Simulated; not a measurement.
**W3N4 (Pm-3m): band structure from a Python script**

Wanted for W3N4 (Pm-3m): a band structure.

Computed with an electronic-structure code through its Python package. Level of theory: DFT PBE, plane waves, PAW.

## (1) Starting point

Symmetry: Pm-3m, No. 221, cubic system. Conventional cell: a = 4.122 Å, b = 4.122 Å, c = 4.122 Å, α = 90.00°, β = 90.00°, γ = 90.00°. W (site symmetry 4/mmm) is surrounded by 6 N at 2.06 Å. Around N (site symmetry m-3m) lie 6 W at 2.06 Å. N (site symmetry 4/mmm) is surrounded by 4 W at 2.06 Å.

No structure file is read: the coordinates are typed or built in the script.

## (2) Script

Input file w3n4.py:

```python
# -*- coding: utf-8 -*-
from pathlib import Path
import warnings

import dft as az
import numpy as np


def main():
    warnings.simplefilter("ignore", az.DeckWarning)

    crystal = (
        az.Lattice.of([4.122, 0.0, 0.0], [0.0, 4.122, 0.0], [0.0, 0.0, 4.122])
        .atom("W", [0.5, 0.5, 0.0])
        .atom("W", [0.0, 0.5, 0.5])
        .atom("W", [0.5, 0.0, 0.5])
        .atom("N", [0.5, 0.5, 0.5])
        .atom("N", [0.5, 0.0, 0.0])
        .atom("N", [0.0, 0.5, 0.0])
        .atom("N", [0.0, 0.0, 0.5])
    )

    path = [
        ("G", (0.0, 0.0, 0.0)),
        ("X", (0.0, 0.5, 0.0)),
        ("M", (0.5, 0.5, 0.0)),
        ("G", (0.0, 0.0, 0.0)),
        ("R", (0.5, 0.5, 0.5)),
        ("X", (0.0, 0.5, 0.0)),
    ]
    calculation = (
        crystal.calculation()
        .functional(az.Functional.PBE)
        .kpoints(length=20)
        .occupations("methfessel_paxton", width=150 * az.meV)
        .band_structure([point for _, point in path], intervals=4)
        .scf(extra_bands=6)
        .band_table()
        .density()
        .potential()
        .electron_localization_function()
        .output_files(volumetric_format="npy")
    )
    planned = calculation.session().plan(threads=1)
    facts = planned.describe()
    print("plan:", facts["n_bands"], "bands,", len(facts["kpoints_frac"]), "k-points, plane waves", facts["n_pw_range"], "grid", facts["fft_dense"])
    out = planned.execute()
    report = out.report

    n_atoms = len(report["lattice"]["sites"])
    print("F =", round(report["free_energy_ev"], 4), "eV for", n_atoms, "atoms")
    print("E(sigma -> 0) =", round(report["energy_sigma0_ev"], 4), "eV, TS =", round(report["entropy_ts_ev"], 5), "eV")
    print("closed by", report["closed_by"], "after", report["n_iterations"], "iterations")

    table = np.array(report["eigenvalues_ev"]) - report["fermi_energy_ev"]
    filling = np.array(report["occupations"])
    weights = np.tile(report["kweights"], len(table) // len(report["kweights"]))
    print("band   lowest  highest (eV from E_F)  electrons")
    for band in range(table.shape[1]):
        if table[:, band].max() > -8:
            print(f"{band + 1:4d} {table[:, band].min():8.3f} {table[:, band].max():8.3f} {weights @ filling[:, band]:18.4f}")
    print("electrons counted from the table:", round(float(weights @ filling.sum(axis=1)), 5))

    folder = Path(out.write_results("fields"))
    print("densities in e/A^3, potentials in eV, ELF without unit")
    for name in sorted(p.name for p in folder.glob("*.npy")):
        field = np.load(folder / name)
        print(f"{name:16s} {str(field.shape):16s} min {field.min():10.4f}  mean {field.mean():10.4f}  max {field.max():10.4f}")

    bands = out.band_structure()
    fermi = bands.fermi_energy_ev
    print(f"zero of the bands: {fermi:.3f} eV, the Fermi level found on the SCF mesh")
    for spin, channel in enumerate(bands.channels):
        levels = channel.eigenvalues_ev - fermi
        crossing = [b for b in range(levels.shape[1]) if levels[:, b].min() < 0 < levels[:, b].max()]
        print(f"channel {spin}: bands that cross the Fermi level on this path:", [b + 1 for b in crossing] or "none")
        shown = crossing or sorted(np.argsort(np.abs(levels).min(axis=0))[:2])
        for k, row in zip(bands.kpoints_frac, levels[:, shown]):
            print(f"{k[0]:7.3f} {k[1]:7.3f} {k[2]:7.3f}  ", " ".join(f"{e:8.3f}" for e in row))


if __name__ == "__main__":
    main()
```

## (3) Launch

On the command line:

```
$ python w3n4.py
```

The log of the run:

```text
plan: 37 bands, 10 k-points, plane waves [1357, 1384] grid [30, 30, 30]
F = -32690.6216 eV for 7 atoms
E(sigma -> 0) = -32690.622 eV, TS = -0.00166 eV
closed by deck_thresholds after 8 iterations
band   lowest  highest (eV from E_F)  electrons
  17  -10.841   -6.620             2.0000
  18  -10.841   -6.620             2.0000
  19  -10.652   -6.620             2.0000
  20   -8.795   -5.842             2.0000
  21   -7.950   -5.842             2.0000
  22   -7.950   -5.842             2.0000
  23   -7.906   -4.386             2.0000
  24   -7.701   -4.386             2.0000
  25   -7.701   -3.916             2.0000
  26   -7.689   -3.507             2.0000
  27   -5.440   -3.076             2.0000
  28   -3.646   -1.803             2.0000
  29   -3.532    0.412             1.8720
  30   -2.893    0.412             1.8720
  31   -2.893    0.703             1.2928
  32   -1.221    1.376             0.7805
  33   -0.912    1.838             0.1355
  34   -0.912    1.838             0.0153
  35   -0.239    2.438             0.0156
  36   -0.239    2.474             0.0164
  37    1.528    2.586            -0.0000
electrons counted from the table: 62.0
densities in e/A^3, potentials in eV, ELF without unit
elf.npy          (30, 30, 30)     min     0.0039  mean     0.3680  max     0.8093
rho.npy          (30, 30, 30)     min     0.0178  mean     0.8853  max     5.3880
v_es.npy         (30, 30, 30)     min   -59.1153  mean     7.6802  max    24.4645
v_tot.npy        (30, 30, 30)     min   -90.9559  mean    -5.7264  max    21.0961
zero of the bands: 20.431 eV, the Fermi level found on the SCF mesh
channel 0: bands that cross the Fermi level on this path: [29, 30, 31, 32, 33, 34, 35, 36]
  0.000   0.000   0.000     -2.249   -2.249   -2.249   -0.912   -0.912   -0.912   -0.239   -0.239
  0.000   0.125   0.000     -2.740   -2.690   -2.690   -1.043   -0.301   -0.301   -0.172    0.826
  0.000   0.250   0.000     -3.220   -2.481   -2.481   -1.360   -0.066    0.699    0.699    2.225
  0.000   0.375   0.000     -3.499   -1.681   -1.209   -1.209    0.028    1.174    1.174    1.945
  0.000   0.500   0.000     -3.593   -1.817    0.043    0.043    0.067    0.227    0.227    2.134
  0.125   0.500   0.000     -2.977   -1.339   -0.050    0.034    0.120    0.301    0.941    2.078
  0.250   0.500   0.000     -2.257   -0.525    0.023    0.370    0.408    0.513    1.814    1.994
  0.375   0.500   0.000     -1.260    0.055    0.057    0.661    1.005    1.073    1.564    2.115
  0.500   0.500   0.000     -0.542    0.334    0.444    0.574    0.574    1.399    1.399    2.283
  0.375   0.375   0.000     -1.486   -0.841    0.036    0.066    1.463    1.580    1.628    1.903
  0.250   0.250   0.000     -2.397   -2.260   -2.076   -0.382    0.928    1.173    1.454    2.050
  0.125   0.125   0.000     -3.303   -3.032   -2.586   -0.766   -0.150   -0.036    0.453    1.387
  0.000   0.000   0.000     -2.249   -2.249   -2.249   -0.912   -0.912   -0.912   -0.239   -0.239
  0.125   0.125   0.125     -3.494   -2.951   -2.951   -0.233   -0.233    0.157    1.499    1.499
  0.250   0.250   0.250     -2.036   -2.036   -1.919    1.081    1.081    1.256    1.974    2.274
  0.375   0.375   0.375      0.016    0.016    0.252    1.446    1.876    1.876    2.275    2.275
  0.500   0.500   0.500      1.247    1.247    1.247    1.842    1.842    1.842    2.761    2.761
  0.375   0.500   0.375      0.074    0.848    1.111    1.117    1.470    1.841    2.275    2.575
  0.250   0.500   0.250     -2.037    0.246    0.388    0.504    0.573    1.135    2.096    2.214
  0.125   0.500   0.125     -3.078   -0.866   -0.041    0.049    0.058    0.350    1.777    2.038
  0.000   0.500   0.000     -3.593   -1.817    0.043    0.043    0.067    0.227    0.227    2.134
```

Run time: 7 s. Hardware: 1 thread of Arm Neoverse N1, shared host; peak memory 0.38 GiB.

## (4) Size and end state of the run

From the engine's report, whether the script printed it or not:

```tsv
item	value
SCF cycles in all	8
k-points solved	10
plane waves	1357
bands	37
valence electrons	62
free energy (eV)	-32690.62158
Fermi level (eV)	20.431
lowest empty less highest filled level on the mesh, by band count (eV)	-1.924
```

## (5) Band structure

The run's results hold a band table, bands.tsv.

From bands.tsv, the levels nearest the Fermi level at the path's corners, in eV from the Fermi level:

| point | band 28 | band 29 | band 30 | band 31 | band 32 | band 33 | band 34 | band 35 |
| --- | --- | --- | --- | --- | --- | --- | --- | --- |
| Γ | -3.51 | -2.25 | -2.25 | -2.25 | -0.91 | -0.91 | -0.91 | -0.24 |
| X | -3.70 | -3.59 | -1.82 | 0.04 | 0.04 | 0.07 | 0.23 | 0.23 |
| M | -1.63 | -0.54 | 0.33 | 0.44 | 0.57 | 0.57 | 1.40 | 1.40 |
| Γ | -3.51 | -2.25 | -2.25 | -2.25 | -0.91 | -0.91 | -0.91 | -0.24 |
| R | -3.03 | 1.25 | 1.25 | 1.25 | 1.84 | 1.84 | 1.84 | 2.76 |
| X | -3.70 | -3.59 | -1.82 | 0.04 | 0.04 | 0.07 | 0.23 | 0.23 |

## (6) Real-space pictures

Density in the ac plane at y = 0.500 (fractional), which holds W and N.

Ten even steps from ' ' (0.34 e/Å³) to '@' (5.18 e/Å³):
```
****++--....  ..==##@@@@@@@@@@##==..  ....--++**
++==--::..    ..::++%%@@@@@@%%++::..    ..::--==
::::....        ..::==++**++==::..        ....::
....                ..::::::..                ..
..                                              
::::....              ......              ....::
**++==::..        ....::::::....        ..::==++
@@@@##++::..    ..::--==++==--::..    ..::++##@@
@@@@@@##==..    ..--++******++--..    ..==##@@@@
##@@@@%%==::  ....--++******++--....  ::==%%@@@@
@@@@@@##==..    ..--++******++--..    ..==##@@@@
@@@@##++::..    ..::--==++==--::..    ..::++##@@
**++==::..        ....::::::....        ..::==++
::::....              ......              ....::
..                                              
....                ..::::::..                ..
::::....        ..::==++**++==::..        ....::
++==--::..    ..::++%%@@@@@@%%++::..    ..::--==
****++--....  ..==##@@@@@@@@@@##==..  ....--++**
****++--::....::==%%@@%%##%%@@%%==::....::--++**
```
Columns run along a and rows up along c, over one cell in 24 and 20 even steps from the bottom left corner. Atoms in the plane (fractional): W at (0.50, 0.00), W at (0.00, 0.50), N at (0.50, 0.50), N at (0.00, 0.00).

ELF in the same plane.

Ten even steps from ' ' (0.04) to '@' (0.79):
```
::==%%@@@@**::--##%%##==::==##%%##--::**@@@@%%==
%%@@@@@@%%++::::**%%%%%%##%%%%%%**::::++%%@@@@@@
@@@@@@%%##==::::--**##########**--::::==##%%@@@@
####**++++--::::::::--======--::::::::--++++**##
::::::::::::::::::::::::::::::::::::::::::::::::
====----::::::--==++++******++++==--::::::----==
######++--::::==**%%@@@@@@@@@@%%**==::::--++####
####%%%%++--::==%%@@@@%%%%%%@@@@%%==::--++%%%%##
::==##%%**--::++@@@@##==--==##@@@@++::--**%%##==
  ::**%%**--::++@@@@**::..::**@@@@++::--**%%**::
::==##%%**--::++@@@@##==--==##@@@@++::--**%%##==
####%%%%++--::==%%@@@@%%%%%%@@@@%%==::--++%%%%##
######++--::::==**%%@@@@@@@@@@%%**==::::--++####
====----::::::--==++++******++++==--::::::----==
::::::::::::::::::::::::::::::::::::::::::::::::
####**++++--::::::::--======--::::::::--++++**##
@@@@@@%%##==::::--**##########**--::::==##%%@@@@
%%@@@@@@%%++::::**%%%%%%##%%%%%%**::::++%%@@@@@@
::==%%@@@@**::--##%%##==::==##%%##--::**@@@@%%==
  ::**@@@@**::--##%%++..  ..++%%##--::**@@@@**::
```
Columns run along a and rows up along c, over one cell in 24 and 20 even steps from the bottom left corner. Atoms in the plane (fractional): W at (0.50, 0.00), W at (0.00, 0.50), N at (0.50, 0.50), N at (0.00, 0.00).

Both are smooth fields of the valence electrons: close to the nuclei they are not physical.

The highest ELF values outside the cores: 0.81 in the shell around N, 0.7 Å from N.

## (7) Again, from the shell

The engine's input of that run, saved to a file, gives the whole log.

Input file input.yaml:

```yaml
crystal:
  lattice:
    - [4.122, 0.0, 0.0]
    - [0.0, 4.122, 0.0]
    - [0.0, 0.0, 4.122]
  atoms:
    - { symbol: W, position: [0.5, 0.5, 0.0] }
    - { symbol: W, position: [0.0, 0.5, 0.5] }
    - { symbol: W, position: [0.5, 0.0, 0.5] }
    - { symbol: "N", position: [0.5, 0.5, 0.5] }
    - { symbol: "N", position: [0.5, 0.0, 0.0] }
    - { symbol: "N", position: [0.0, 0.5, 0.0] }
    - { symbol: "N", position: [0.0, 0.0, 0.5] }
kpoints:
  mp_grid: { grid: [5, 5, 5] }
  band_path:
    path:
      - [0.0, 0.0, 0.0]
      - [0.0, 0.5, 0.0]
      - [0.5, 0.5, 0.0]
      - [0.0, 0.0, 0.0]
      - [0.5, 0.5, 0.5]
      - [0.0, 0.5, 0.0]
    npoints: 4
hamiltonian:
  xc: pbe
scf:
  n_extra_bands: 6
  occupations: { method: methfessel_paxton, width: 0.15 }
output:
  write_density: true
  write_potential: true
  volumetric_format: npy
  elf: true
  eigenvalues: true
```

On the command line:

```
$ dft run input.yaml --threads 1 --pin off --max-ram 3072MiB --backend cpu --events-out ev --progress --plain --runs-dir out
```

The log of the run:

```text
Warning: RAYON_NUM_THREADS=1 ignored (pool sized by the plan → 1); use --threads N
scf.n_extra_bands = 6 over 31 filled bands (N_el = 62.0): the run solves 37 bands
Engine: dft, aarch64-unknown-linux-gnu
Pseudopotentials: kind: paw
Pseudopotential: W, paw, valence charge 14, recommended cutoff 420 eV (normal), W.paw
Pseudopotential: N, paw, valence charge 5, recommended cutoff 420 eV (normal), N.paw
Functional definition: PBE
  parameter kappa = 0.804
  parameter beta = 0.06672455060314922
  exchange = pbe_x(kappa = kappa, mu = beta*pi^2/3)
  correlation = pbe_c(beta = beta)
Crystal: 7 atoms, lattice volume = 70.036 Å³
Basis set: ecut = 420 eV, 1357 PW (Γ)
Bands: 37, of which v1, the nominal top of the filled ones, is band 31 counted from 1 (30 counted from 0)
Symmetry: 48 space group operations
Space group: Pm-3m (ITA 221), of the structure as read, at distance tolerance 4.1e-5 Å
k-points: 10 of 125
Non-local potential: W, projectors of the file, l = 0: 3, l = 1: 2, l = 2: 2, l = 3: 1
Non-local potential: N, projectors of the file, l = 0: 2, l = 1: 2, l = 2: 1
PAW form: soft (Blöchl's): semilocal exchange-correlation on the pseudo side does not see the compensation charge
PAW one-centre angular grid: W, 590 points (default); XC on 64 Gauss nodes
PAW one-centre angular grid: N, 110 points (default); XC on 64 Gauss nodes
Initial density: superposition of atomic densities (neutral atoms: chi_scale 0, normalization atom), corrected by the library's trained network
Initial wavefunctions: pseudopotential atomic-orbital guess
Functional: x = pbe(κ = 0.804, μ = 0.2195149727645171), c = pbe(β = 0.06672455060314922)
SCF iter   1: F=—  HF=-32690.622639 eV  |F-HF|=—  |Δ(HF+E_count)|=         —  Δρ=5.70e-3  dr2=1.21e-2  ethr=1.77e-3  ⟨swp⟩=6.6  Hψ=1565  notcnv=0
preconditioner: auto → Resta (q_TF=auto, 2.673 Å⁻¹)  ε∞=9.4  [insulator: Δε(μ)=0.149 eV  Ē_g=9.433 eV  σ=0.150 eV  W_gap=0.69  n_scr=26 (ndim 8)  ℏωp=27.4 eV  f_vac=0.017  D(μ)=0.72/eV (n_scr^D=0)  ε∞_Penn≈9.4]
SCF iter   2: F=—  HF=-32690.621681 eV  |F-HF|=—  |Δ(HF+E_count)|=   9.59e-4  S|Δr|=    0.00e0  Δρ=2.86e-3  dr2=2.95e-3  ethr=1.95e-5  ⟨swp⟩=2.0  Hψ=605  notcnv=0
SCF iter   3: F=—  HF=-32690.621724 eV  |F-HF|=—  |Δ(HF+E_count)|=   4.35e-5  S|Δr|=    0.00e0  Δρ=1.09e-3  dr2=9.58e-4  ethr=4.76e-6  ⟨swp⟩=2.0  Hψ=534  notcnv=0
SCF iter   4: F=—  HF=-32690.621575 eV  |F-HF|=—  |Δ(HF+E_count)|=   1.49e-4  S|Δr|=    0.00e0  Δρ=2.57e-4  dr2=5.22e-5  ethr=1.55e-6  ⟨swp⟩=2.1  Hψ=525  notcnv=0
SCF iter   5: F=—  HF=-32690.621574 eV  |F-HF|=—  |Δ(HF+E_count)|=   8.59e-7  S|Δr|=    0.00e0  Δρ=1.16e-4  dr2=8.65e-6  ethr=8.41e-8  ⟨swp⟩=2.0  Hψ=558  notcnv=0
SCF iter   6: F=—  HF=-32690.621575 eV  |F-HF|=—  |Δ(HF+E_count)|=   9.21e-7  S|Δr|=    0.00e0  Δρ=3.64e-5  dr2=9.62e-7  ethr=1.40e-8  ⟨swp⟩=2.0  Hψ=548  notcnv=0
SCF iter   7: F=—  HF=-32690.621576 eV  |F-HF|=—  |Δ(HF+E_count)|=   7.73e-7  S|Δr|=    0.00e0  Δρ=1.69e-5  dr2=2.10e-7  ethr=1.55e-9  ⟨swp⟩=2.0  Hψ=561  notcnv=0
SCF iter   8: F=-32690.621576 eV  HF=-32690.621576 eV  |F-HF|=8.03e-9  |Δ(HF+E_count)|=   4.90e-8  S|Δr|=    0.00e0  Δρ=2.20e-6  dr2=3.21e-9  ethr=1.61e-10  ⟨swp⟩=5.7  Hψ=831  notcnv=0
SCF 1 converged in 8 iterations: F = -32690.621576 eV  dr2 = 3.21e-9
NSCF: frozen V_eff on 21 k-points
SCF converged after 8 iterations
Stability not checked: this state was not tested for a lower state beside it, because cold or Methfessel-Paxton smearing, or corrected tetrahedra, fill the levels in a way that the test cannot read (fill_not_monotonic; see scf.lower_state_search)
Free energy (F): -32690.621576 eV
Harris-Foulkes:  -32690.621576 eV  (|F-HF|=8.03e-9)
Internal energy: -32690.623236 eV  (E = F + TS)
E sigma→0 (E₀):  -32690.621991 eV
Entropy (-TS):   0.001661 eV (0.237 meV/atom)
Fermi energy:    20.431457 eV
--- Per-component energies (eV) ---
  E_band       = -211.127212
  E_kinetic    = 1897.921841
  E_local      = -2822.172873  (includes V_loc(G=0)·N_el)
  E_nonlocal   = 182.668552
  E_hartree    = 1006.440301
  E_xc         = -1047.081432
  E_vxc        = -1029.933122  (∫ρ·V_xc dr)
  E_paw        = -26197.535679  (= ΣΔE_a)
  E_vpaw       = -452.492051  (= ΣTr[D̂ρ^β])
  E_aug_tail   = 0.000268  (compensation charges beyond the density's cutoff)
  E_ewald      = -5710.864215
  E_smearing   = 0.001661  (= −TS)
  E_closure    = 0.000000  (closes the sum)
  Σ components = -32690.621576   (vs F -32690.621576, Δ=0.00e0)
--- Band table (eV; the first three rows and the last of 10) ---
  k-point 0: bands = ["-55.2782", "-55.1887", "-55.1887", "-20.0234", "-20.0234", "-20.0234", "-19.4773", "-19.4773", "-19.4773", "-19.3052", "-19.3052", "-19.3052", "0.4679", "2.7013", "3.8153", "3.8153", "13.8114", "13.8114", "13.8114", "14.5893", "14.5893", "14.5893", "16.0451", "16.0451", "16.0451", "16.9249", "16.9249", "16.9249", "18.1825", "18.1825", "18.1825", "19.5192", "19.5192", "19.5192", "20.1928", "20.1928", "21.9593"]
  k-point 1: bands = ["-55.2707", "-55.1962", "-55.1887", "-19.9896", "-19.9896", "-19.9709", "-19.4895", "-19.4895", "-19.4853", "-19.3830", "-19.3291", "-19.3291", "0.7898", "2.9549", "3.8408", "4.1375", "12.7548", "13.5808", "13.5808", "14.1625", "14.1625", "14.4084", "14.7111", "15.2495", "16.5155", "16.5155", "17.3554", "17.3554", "17.3767", "17.5380", "17.5380", "19.2104", "20.3227", "20.7331", "20.7331", "22.1502", "22.7414"]
  k-point 2: bands = ["-55.2533", "-55.2136", "-55.1886", "-19.9235", "-19.9235", "-19.8334", "-19.5611", "-19.5254", "-19.5254", "-19.4981", "-19.3627", "-19.3627", "1.3946", "3.3801", "3.9244", "4.7591", "11.1946", "12.4644", "13.2418", "13.2600", "13.2600", "13.8260", "13.8260", "14.9383", "16.4674", "16.4674", "16.7854", "16.7854", "16.8990", "18.7035", "19.4921", "19.4921", "20.4727", "21.4725", "21.4725", "22.4135", "22.4135"]
  k-point 9: bands = ["-55.2241", "-55.2155", "-55.2155", "-20.4108", "-19.8578", "-19.8521", "-19.8521", "-19.4431", "-19.4431", "-19.2369", "-19.2369", "-19.2331", "3.2868", "5.2016", "5.3965", "5.3965", "9.5902", "9.5902", "9.7798", "11.6361", "12.4812", "12.4812", "12.5255", "12.7307", "12.7307", "12.7428", "17.2348", "17.2348", "20.8436", "20.8436", "21.1348", "21.8072", "22.2692", "22.2692", "22.8698", "22.8698", "22.9912"]
```

Run time: 6.1 s. Hardware: 1 thread of Arm Neoverse N1, shared host; peak memory 0.31 GiB.

Script and command line differ by 0.000 meV in the energy.

## (8) Results

```
                     quantity                                value
                  free energy  -32690.6216 eV (-4670.0888 eV/atom)
            bands on the path                cross the Fermi level
highest ELF outside the cores          0.81, in the shell around N
```

**Reading.** The path shows bands through the Fermi level: a metal at this level of theory. Notes:
- A total without «per atom» is that of the cell as typed.
- No spin polarisation was allowed.
- The negative TS is no error: cold and Methfessel-Paxton smearing have a generalised entropy.
- The computed bands are complete only to about 1.5 eV above the Fermi level.
- The mesh is modest for a metal, so energies can be off by several to tens of meV an atom and pressures by half a GPa or more; differences at equal mesh fare better.
- The fields are valence quantities on the plane-wave grid; their values near the nuclei depend on the potentials.
- Gaps and levels are Kohn-Sham values on a finite set of k-points, without spin-orbit coupling.
